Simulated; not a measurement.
# AlGaN2: one atom moved over a plane, part 2 of 2

The task, for AlGaN2: map the energy of atom 3 (N) over a plane.

DFT r2SCAN, scalar-relativistic, plane waves, PAW. Earlier steps stand in the parts before.

## Step 8: Point p = 0.000, q = 0.300

Input file input.yaml:

```yaml
crystal:
  lattice:
    - [3.1408770487, 0.0, 0.0]
    - [0.0, 3.1408770487, 0.0]
    - [0.0, 0.0, 4.42383794]
  atoms:
    - { symbol: Al, position: [0.5, 0.5, 0.5] }
    - { symbol: Ga, position: [0.0, 0.0, 0.0] }
    - { symbol: "N", position: [0.5, 0.0, 0.8060792291] }
    - { symbol: "N", position: [0.0, 0.5, 0.26173519] }
basis:
  ecutwfc: 500
kpoints:
  mp_grid: { grid: [8, 8, 6] }
hamiltonian:
  xc: r2scan
scf:
  occupations: { method: gaussian, width: 0.05 }
output:
  forces: true
  stress: true
  eigenvalues: true
  write_density: true
  write_potential: true
  elf: true
  volumetric_format: npy
```

On the command line:

```sh
dft run input.yaml --threads 1 --pin off --max-ram 2560MiB --backend cpu --events-out ev --progress --plain --runs-dir out
```

The program printed:

```text
[... 40 lines left out ...]
SCF 1 converged in 8 iterations: F = -5103.956808 eV  dr2 = 6.84e-8
SCF converged after 8 iterations
Free energy (F): -5103.956808 eV
Harris-Foulkes:  -5103.956808 eV  (|F-HF|=3.96e-8)
Internal energy: -5103.956808 eV  (E = F + TS)
E sigma→0 (E₀):  -5103.956808 eV
Fermi energy:    10.088108 eV
--- Per-component energies (eV) ---
  E_band       = -9.101089
  E_kinetic    = 408.178275
  E_local      = -2581.902140  (includes V_loc(G=0)·N_el)
  E_nonlocal   = 530.576748
  E_hartree    = 1178.461482
  E_xc         = -221.036063
  E_vxc        = -263.464071  (∫ρ·V_xc dr)
  E_paw        = -2738.605033  (= ΣΔE_a)
  E_vpaw       = -473.724227  (= ΣTr[D̂ρ^β])
  E_aug_tail   = -0.000009  (compensation charges beyond the density's cutoff)
  E_vtau       = 14.317707  (kinetic-family band-sum trace: ∫τ·v_τ [+ j·A + Jᵃ·Aᵃ] dr)
  E_ewald      = -1678.857762
  E_core_change = -0.772307  (= ΣΔE_core)
  E_smearing   = -0.000000  (= −TS)
  E_closure    = -0.000000  (closes the sum)
  Σ components = -5103.956808   (vs F -5103.956808, Δ=0.00e0)
--- Forces (eV/Å), atoms counted from 1 ---
  atom   1  Al     0.00000000     0.00000000     1.43880165
  atom   2  Ga     0.00000000     0.00000000     2.45685957
  atom   3  N      0.00000000     0.00000000    -5.64553940
  atom   4  N      0.00000000     0.00000000     1.74985695
  max |Σ_I F_I| component: 2.12e-5 eV/Å
--- Stress (GPa, compression-positive) ---
       18.628329       0.000000       0.000000
        0.000000      -2.198195       0.000000
        0.000000       0.000000       0.830375
  P = ⅓ Tr σ = 5.7535 GPa (57.535 kbar)
--- Band table (eV; the first three rows and the last of 100) ---
  k-point 0: bands = ["-8.3180", "-6.7597", "-5.1246", "-4.9809", "-4.9459", "-4.6906", "-3.5646", "2.7971", "5.5133", "5.9896", "7.9376", "8.4103", "8.6122", "11.5640", "12.0047", "16.5377", "20.2674"]
  k-point 1: bands = ["-8.2187", "-6.8115", "-5.1263", "-4.9827", "-4.9370", "-4.6906", "-3.7732", "3.1440", "5.6167", "6.1036", "7.7116", "7.7849", "8.4367", "12.2449", "12.4508", "16.6998", "19.8423"]
  k-point 2: bands = ["-7.9681", "-6.9664", "-5.1296", "-4.9864", "-4.9090", "-4.6905", "-4.1702", "3.9950", "5.8774", "6.3950", "6.4746", "7.4282", "8.0262", "13.2358", "13.6762", "17.1115", "18.7089"]
  k-point 99: bands = ["-6.8513", "-6.4124", "-4.9505", "-4.8975", "-4.7642", "-3.6817", "-3.3995", "2.2531", "4.1841", "4.4935", "4.9327", "4.9700", "4.9744", "14.6094", "14.9930", "18.8100", "18.8747"]
```

It took 11 s on 1 thread of Intel Xeon 6975P-C (Granite Rapids), shared host; peak memory 0.53 GiB.

Density in a lattice plane of the grid's cell (edges 3.14 and 4.42 Å, at 0.000 of the third edge), which holds Ga and N.

Ten even steps from ' ' (0.04 e/Å³) to '@' (52.84 e/Å³):
```
++==..                          ..==
....                              ..
                                    
                                    
                                    
                                    
                                    
                                    
                                    
                                    
                                    
                                    
                                    
                                    
                                    
                                    
                                    
....                              ..
++==..                          ..==
@@**::                          ::**
```
Columns run along the first of these edges and rows up along the second, over one cell in 18 and 20 even steps from the bottom left corner. Atoms in the plane (fractional): Ga at (0.00, 0.00), N at (0.50, 0.81).

ELF in the same plane.

Ten even steps from '0' (0.02) to '9' (0.81):
```
000135899999853100
001247998789974210
112369974247996321
222479962026997422
113579974347997531
112478998889987421
001357899999875310
000135789998753100
000023577877532000
000001345554310000
000000122322100000
000000001110000000
000000000000000000
111000000000000011
111110000000001111
111111000000011111
112221111111112221
001122223332222110
000122356665322100
400023589998532000
```
Columns run along the first of these edges and rows up along the second, over one cell in 18 and 20 even steps from the bottom left corner. Atoms in the plane (fractional): Ga at (0.00, 0.00), N at (0.50, 0.81).

Both are smooth fields of the valence electrons: close to the nuclei they are not physical.

The highest ELF values outside the cores: 0.89 on the N–Al line, 0.8 Å from N; 0.84 on the N–Ga line, 0.7 Å from N.

## Step 9: At p = -0.300, q = -0.150

input.yaml, as its differences from that of step 8:

```diff
@@ -8,3 +8,3 @@
     - { symbol: Ga, position: [0.0, 0.0, 0.0] }
-    - { symbol: "N", position: [0.5, 0.0, 0.8060792291] }
+    - { symbol: "N", position: [0.432460892, -0.067539108, 0.7043576005] }
     - { symbol: "N", position: [0.0, 0.5, 0.26173519] }
@@ -22,5 +22 @@
   eigenvalues: true
-  write_density: true
-  write_potential: true
-  elf: true
-  volumetric_format: npy
```

On the command line:

```sh
dft run input.yaml --threads 1 --pin off --max-ram 2560MiB --backend cpu --events-out ev --progress --plain --runs-dir out
```

The program printed (excerpt; [...] marks lines left out):

```text
[...]
SCF converged after 8 iterations
Free energy (F): -5103.774895 eV
[...]
E sigma→0 (E₀):  -5103.774895 eV
Fermi energy:    9.834516 eV
[...]
--- Forces (eV/Å), atoms counted from 1 ---
  atom   1  Al     0.04575386    -4.89867326    -2.66355587
  atom   2  Ga    -0.88640672    -0.44373244    -0.26346401
  atom   3  N      1.39129616     5.90400116     3.96551078
  atom   4  N     -0.55064600    -0.56157246    -1.03847482
[...]
--- Stress (GPa, compression-positive) ---
       -0.644689      -4.275138      -2.617535
       -4.275327      14.164204      13.959890
       -2.617602      13.959840       7.419411
  P = ⅓ Tr σ = 6.9796 GPa (69.796 kbar)
--- Band table (eV; the first three rows and the last of 196) ---
  k-point 0: bands = ["-8.2020", "-6.5654", "-5.4573", "-5.4294", "-5.3920", "-5.2932", "-4.3537", "2.3738", "5.6688", "5.8309", "7.4187", "7.9069", "8.4358", "11.2332", "12.6123", "16.5366", "19.3736"]
[...]
```

It took 15 s on 1 thread of Intel Xeon 6975P-C (Granite Rapids), shared host; peak memory 0.62 GiB.

## Step 10: p = -0.300, q = 0.150

input.yaml, as its differences from that of step 9:

```diff
@@ -8,3 +8,3 @@
     - { symbol: Ga, position: [0.0, 0.0, 0.0] }
-    - { symbol: "N", position: [0.432460892, -0.067539108, 0.7043576005] }
+    - { symbol: "N", position: [0.432460892, -0.067539108, 0.7721720195] }
     - { symbol: "N", position: [0.0, 0.5, 0.26173519] }
```

On the command line:

```sh
dft run input.yaml --threads 1 --pin off --max-ram 2560MiB --backend cpu --events-out ev --progress --plain --runs-dir out
```

The program printed (excerpt; [...] marks lines left out):

```text
[...]
SCF converged after 8 iterations
Free energy (F): -5103.842531 eV
[...]
E sigma→0 (E₀):  -5103.842531 eV
Fermi energy:    9.980787 eV
[...]
--- Forces (eV/Å), atoms counted from 1 ---
  atom   1  Al    -0.59250757    -1.29361607     0.26383567
  atom   2  Ga    -4.02196759     0.16913559     2.52198794
  atom   3  N      5.17359378     1.69422466    -3.59702263
  atom   4  N     -0.55910253    -0.56975478     0.81119182
[...]
--- Stress (GPa, compression-positive) ---
       11.605032      -3.988530     -11.994274
       -3.988467      -0.625946       4.409767
      -11.994156       4.409868       9.832078
  P = ⅓ Tr σ = 6.9371 GPa (69.371 kbar)
--- Band table (eV; the first three rows and the last of 196) ---
  k-point 0: bands = ["-8.3022", "-6.7703", "-5.2087", "-5.1588", "-5.1183", "-4.9346", "-3.8894", "2.5729", "5.7278", "5.9621", "7.7492", "8.2746", "8.5083", "11.4533", "12.1158", "16.5162", "19.3444"]
[...]
```

Wall time 16 s (1 thread of Intel Xeon 6975P-C (Granite Rapids), shared host); peak memory 0.62 GiB.

## Step 11: Point p = -0.150, q = -0.300

input.yaml, as its differences from that of step 10:

```diff
@@ -8,3 +8,3 @@
     - { symbol: Ga, position: [0.0, 0.0, 0.0] }
-    - { symbol: "N", position: [0.432460892, -0.067539108, 0.7721720195] }
+    - { symbol: "N", position: [0.466230446, -0.033769554, 0.6704503909] }
     - { symbol: "N", position: [0.0, 0.5, 0.26173519] }
```

On the command line:

```sh
dft run input.yaml --threads 1 --pin off --max-ram 2560MiB --backend cpu --events-out ev --progress --plain --runs-dir out
```

The program printed (excerpt; [...] marks lines left out):

```text
[...]
SCF converged after 8 iterations
Free energy (F): -5103.680890 eV
[...]
E sigma→0 (E₀):  -5103.680890 eV
Fermi energy:    9.771267 eV
[...]
--- Forces (eV/Å), atoms counted from 1 ---
  atom   1  Al     0.09005325    -3.93745039    -2.92758484
  atom   2  Ga    -0.12559487    -0.30250285    -1.11643003
  atom   3  N      0.32091231     4.52984774     5.91110155
  atom   4  N     -0.28537363    -0.28987167    -1.86707239
[...]
--- Stress (GPa, compression-positive) ---
       -0.557031      -1.490627       0.366820
       -1.490569      23.418290       9.608555
        0.366862       9.608580      -0.930703
  P = ⅓ Tr σ = 7.3102 GPa (73.102 kbar)
--- Band table (eV; the first three rows and the last of 196) ---
  k-point 0: bands = ["-8.2027", "-6.5063", "-5.6116", "-5.5682", "-5.5503", "-5.4781", "-4.4991", "2.3877", "5.3517", "5.8246", "7.2239", "7.8310", "8.4773", "11.0652", "13.0136", "16.5863", "19.3013"]
[...]
```

Run time: 15 s. Hardware: 1 thread of Intel Xeon 6975P-C (Granite Rapids), shared host; peak memory 0.61 GiB.

## Step 12: At p = -0.150, q = 0.000

input.yaml, as its differences from that of step 11:

```diff
@@ -8,3 +8,3 @@
     - { symbol: Ga, position: [0.0, 0.0, 0.0] }
-    - { symbol: "N", position: [0.466230446, -0.033769554, 0.6704503909] }
+    - { symbol: "N", position: [0.466230446, -0.033769554, 0.73826481] }
     - { symbol: "N", position: [0.0, 0.5, 0.26173519] }
```

On the command line:

```sh
dft run input.yaml --threads 1 --pin off --max-ram 2560MiB --backend cpu --events-out ev --progress --plain --runs-dir out
```

The program printed (excerpt; [...] marks lines left out):

```text
Warning: RAYON_NUM_THREADS=1 ignored (pool sized by the plan → 1); use --threads N
[...]
[... 5 set-up lines as earlier in the session ...]
[...]
Crystal: 4 atoms, lattice volume = 43.642 Å³
[...]
  atom   4  N     -0.26823773    -0.26947538    -0.10126734
[...]
--- Stress (GPa, compression-positive) ---
        0.401939      -0.898438      -2.905159
       -0.898419       0.712573       3.938371
       -2.905198       3.938271       1.956396
  P = ⅓ Tr σ = 1.0236 GPa (10.236 kbar)
--- Band table (eV; the first three rows and the last of 196) ---
  k-point 0: bands = ["-8.1571", "-6.5998", "-5.2600", "-5.2589", "-5.1965", "-5.0493", "-4.1371", "2.5197", "5.7646", "5.7757", "7.8074", "8.1408", "8.2447", "11.4680", "12.2587", "16.5203", "19.9356"]
[...]
```

Run time: 15 s. Hardware: 1 thread of Intel Xeon 6975P-C (Granite Rapids), shared host; peak memory 0.62 GiB.

## Step 13: At p = -0.150, q = 0.300

input.yaml, as its differences from that of step 12:

```diff
@@ -8,3 +8,3 @@
     - { symbol: Ga, position: [0.0, 0.0, 0.0] }
-    - { symbol: "N", position: [0.466230446, -0.033769554, 0.73826481] }
+    - { symbol: "N", position: [0.466230446, -0.033769554, 0.8060792291] }
     - { symbol: "N", position: [0.0, 0.5, 0.26173519] }
```

On the command line:

```sh
dft run input.yaml --threads 1 --pin off --max-ram 2560MiB --backend cpu --events-out ev --progress --plain --runs-dir out
```

The program printed (excerpt; [...] marks lines left out):

```text
Warning: RAYON_NUM_THREADS=1 ignored (pool sized by the plan → 1); use --threads N
[...]
[... 5 set-up lines as earlier in the session ...]
[...]
Crystal: 4 atoms, lattice volume = 43.642 Å³
[...]
  atom   4  N     -0.29316599    -0.29624274     1.75354827
[...]
--- Stress (GPa, compression-positive) ---
       21.061437      -1.378709      -9.176484
       -1.378738      -1.747399       0.360471
       -9.176532       0.360472       3.240735
  P = ⅓ Tr σ = 7.5183 GPa (75.183 kbar)
--- Band table (eV; the first three rows and the last of 196) ---
  k-point 0: bands = ["-8.3632", "-6.7973", "-5.1429", "-5.0037", "-4.9704", "-4.7274", "-3.5766", "2.7750", "5.5446", "5.9991", "7.9146", "8.3748", "8.6540", "11.5380", "12.0197", "16.5373", "19.9252"]
[...]
```

Run time: 17 s. Hardware: 1 thread of Intel Xeon 6975P-C (Granite Rapids), shared host; peak memory 0.62 GiB.

## Step 14: Point p = 0.000, q = -0.150

input.yaml, as its differences from that of step 13:

```diff
@@ -8,3 +8,3 @@
     - { symbol: Ga, position: [0.0, 0.0, 0.0] }
-    - { symbol: "N", position: [0.466230446, -0.033769554, 0.8060792291] }
+    - { symbol: "N", position: [0.5, 0.0, 0.7043576005] }
     - { symbol: "N", position: [0.0, 0.5, 0.26173519] }
```

On the command line:

```sh
dft run input.yaml --threads 1 --pin off --max-ram 2560MiB --backend cpu --events-out ev --progress --plain --runs-dir out
```

The program printed (excerpt; [...] marks lines left out):

```text
[...]
SCF converged after 8 iterations
Free energy (F): -5104.576386 eV
[...]
E sigma→0 (E₀):  -5104.576386 eV
Fermi energy:    9.807264 eV
[...]
--- Forces (eV/Å), atoms counted from 1 ---
  atom   1  Al     0.00000000     0.00000000    -1.16821983
  atom   2  Ga     0.00000000     0.00000000    -0.79659148
  atom   3  N      0.00000000     0.00000000     2.95048428
  atom   4  N      0.00000000     0.00000000    -0.98565678
[...]
--- Stress (GPa, compression-positive) ---
       -2.363918       0.000000       0.000000
        0.000000       7.390751       0.000000
        0.000000       0.000000      -1.548989
  P = ⅓ Tr σ = 1.1593 GPa (11.593 kbar)
--- Band table (eV; the first three rows and the last of 100) ---
  k-point 0: bands = ["-8.1464", "-6.5238", "-5.4222", "-5.3874", "-5.3525", "-5.2502", "-4.3501", "2.4592", "5.5472", "5.8068", "7.5957", "7.9620", "8.2889", "11.3256", "12.5793", "16.5424", "19.8025"]
[...]
```

Run time: 8 s. Hardware: 1 thread of Intel Xeon 6975P-C (Granite Rapids), shared host; peak memory 0.54 GiB.

## Step 15: Point p = 0.000, q = 0.150

input.yaml, as its differences from that of step 14:

```diff
@@ -8,3 +8,3 @@
     - { symbol: Ga, position: [0.0, 0.0, 0.0] }
-    - { symbol: "N", position: [0.5, 0.0, 0.7043576005] }
+    - { symbol: "N", position: [0.5, 0.0, 0.7721720195] }
     - { symbol: "N", position: [0.0, 0.5, 0.26173519] }
```

On the command line:

```sh
dft run input.yaml --threads 1 --pin off --max-ram 2560MiB --backend cpu --events-out ev --progress --plain --runs-dir out
```

The program printed (excerpt; [...] marks lines left out):

```text
[...]
SCF converged after 8 iterations
Free energy (F): -5104.599229 eV
[...]
E sigma→0 (E₀):  -5104.599229 eV
Fermi energy:    9.977745 eV
[...]
--- Forces (eV/Å), atoms counted from 1 ---
  atom   1  Al     0.00000000     0.00000000     0.90218279
  atom   2  Ga     0.00000000     0.00000000     1.14203462
  atom   3  N      0.00000000     0.00000000    -2.86520000
  atom   4  N      0.00000000     0.00000000     0.82097577
[...]
--- Stress (GPa, compression-positive) ---
        6.350945       0.000000       0.000000
        0.000000      -3.265497       0.000000
        0.000000       0.000000       0.481635
  P = ⅓ Tr σ = 1.1890 GPa (11.890 kbar)
--- Band table (eV; the first three rows and the last of 100) ---
  k-point 0: bands = ["-8.1848", "-6.6647", "-5.1592", "-5.0971", "-5.0453", "-4.8389", "-3.8677", "2.6597", "5.6585", "5.9032", "8.0291", "8.2074", "8.3724", "11.5831", "12.0411", "16.5226", "20.3339"]
[...]
```

Wall time 7.6 s (1 thread of Intel Xeon 6975P-C (Granite Rapids), shared host); peak memory 0.52 GiB.

## Step 16: p = -0.150, q = -0.150

input.yaml, as its differences from that of step 15:

```diff
@@ -8,3 +8,3 @@
     - { symbol: Ga, position: [0.0, 0.0, 0.0] }
-    - { symbol: "N", position: [0.5, 0.0, 0.7721720195] }
+    - { symbol: "N", position: [0.466230446, -0.033769554, 0.7043576005] }
     - { symbol: "N", position: [0.0, 0.5, 0.26173519] }
```

On the command line:

```sh
dft run input.yaml --threads 1 --pin off --max-ram 2560MiB --backend cpu --events-out ev --progress --plain --runs-dir out
```

The program printed (excerpt; [...] marks lines left out):

```text
[...]
SCF converged after 8 iterations
Free energy (F): -5104.370854 eV
[...]
E sigma→0 (E₀):  -5104.370854 eV
Fermi energy:    9.816980 eV
[...]
--- Forces (eV/Å), atoms counted from 1 ---
  atom   1  Al    -0.11545268    -2.44994245    -1.54850275
  atom   2  Ga    -0.46416248    -0.26768986    -0.65836177
  atom   3  N      0.85170514     2.99164146     3.20572777
  atom   4  N     -0.27209765    -0.27397634    -0.99883868
[...]
--- Stress (GPa, compression-positive) ---
       -1.954113      -1.066209      -0.882716
       -1.066175       9.198543       6.686145
       -0.882710       6.685978       0.726126
  P = ⅓ Tr σ = 2.6569 GPa (26.569 kbar)
--- Band table (eV; the first three rows and the last of 196) ---
  k-point 0: bands = ["-8.1609", "-6.5358", "-5.4318", "-5.3988", "-5.3632", "-5.2619", "-4.3514", "2.4362", "5.5787", "5.8126", "7.5451", "7.9482", "8.3310", "11.3030", "12.5859", "16.5410", "19.6920"]
[...]
```

Run time: 15 s. Hardware: 1 thread of Intel Xeon 6975P-C (Granite Rapids), shared host; peak memory 0.62 GiB.

## Step 17: At p = -0.150, q = 0.150

input.yaml, as its differences from that of step 16:

```diff
@@ -8,3 +8,3 @@
     - { symbol: Ga, position: [0.0, 0.0, 0.0] }
-    - { symbol: "N", position: [0.466230446, -0.033769554, 0.7043576005] }
+    - { symbol: "N", position: [0.466230446, -0.033769554, 0.7721720195] }
     - { symbol: "N", position: [0.0, 0.5, 0.26173519] }
```

On the command line:

```sh
dft run input.yaml --threads 1 --pin off --max-ram 2560MiB --backend cpu --events-out ev --progress --plain --runs-dir out
```

The program printed (excerpt; [...] marks lines left out):

```text
Warning: RAYON_NUM_THREADS=1 ignored (pool sized by the plan → 1); use --threads N
[...]
[... 5 set-up lines as earlier in the session ...]
[...]
Crystal: 4 atoms, lattice volume = 43.642 Å³
[...]
  atom   4  N     -0.27494938    -0.27707946     0.81846051
[...]
--- Stress (GPa, compression-positive) ---
        7.756731      -1.002515      -5.751148
       -1.002496      -2.605016       1.795454
       -5.751247       1.795489       2.859912
  P = ⅓ Tr σ = 2.6705 GPa (26.705 kbar)
--- Band table (eV; the first three rows and the last of 196) ---
  k-point 0: bands = ["-8.2147", "-6.6941", "-5.1710", "-5.1128", "-5.0643", "-4.8638", "-3.8733", "2.6363", "5.6770", "5.9177", "7.9312", "8.2441", "8.4144", "11.5519", "12.0576", "16.5212", "19.9915"]
[...]
```

It took 15 s on 1 thread of Intel Xeon 6975P-C (Granite Rapids), shared host; peak memory 0.62 GiB.

## Step 18: Results of the scan

Energy above the undisturbed cell in eV/cell; points alike by symmetry are filled in, and a dash was not computed:

```
 p \ q  -0.300  -0.150  0.000  0.150  0.300
-0.300   1.882   1.033  0.713  0.965  1.783
-0.150   1.127   0.437  0.183  0.403  1.090
 0.000   0.868   0.231  0.000  0.208  0.851
 0.150   1.127   0.437  0.183  0.403  1.090
 0.300   1.882   1.033  0.713  0.965  1.783
```

Pressure in GPa:

```
 p \ q  -0.300  -0.150  0.000  0.150  0.300
-0.300    12.5     7.0    5.0    6.9   12.6
-0.150     7.3     2.7    1.0    2.7    7.5
 0.000     5.5     1.2   -0.4    1.2    5.8
 0.150     7.3     2.7    1.0    2.7    7.5
 0.300    12.5     7.0    5.0    6.9   12.6
```

Gap on the mesh in eV:

```csv
p \ q,-0.300,-0.150,0.000,0.150,0.300
-0.300,2.48,2.80,2.98,2.94,2.72
-0.150,2.59,2.97,3.22,3.14,2.88
0.000,2.62,3.04,3.35,3.21,2.95
0.150,2.59,2.97,3.22,3.14,2.88
0.300,2.48,2.80,2.98,2.94,2.72
```

## Step 19: Summary of results

What follows sums up all 2 parts.

```
                         quantity                                       value
                    highest point  1.882 eV/cell at (p, q) = (-0.300, -0.300)
lowest point away from the origin            0.183 eV/cell at (-0.150, 0.000)
```

In words: The undisturbed cell is the lowest computed point. Read as harmonic, the points at ±0.150 Å give force constants of 16.30 eV/Å² along p and 19.53 eV/Å² along q: the atom moves more easily along p. The gap on the mesh runs from 2.48 to 3.35 eV over the map.
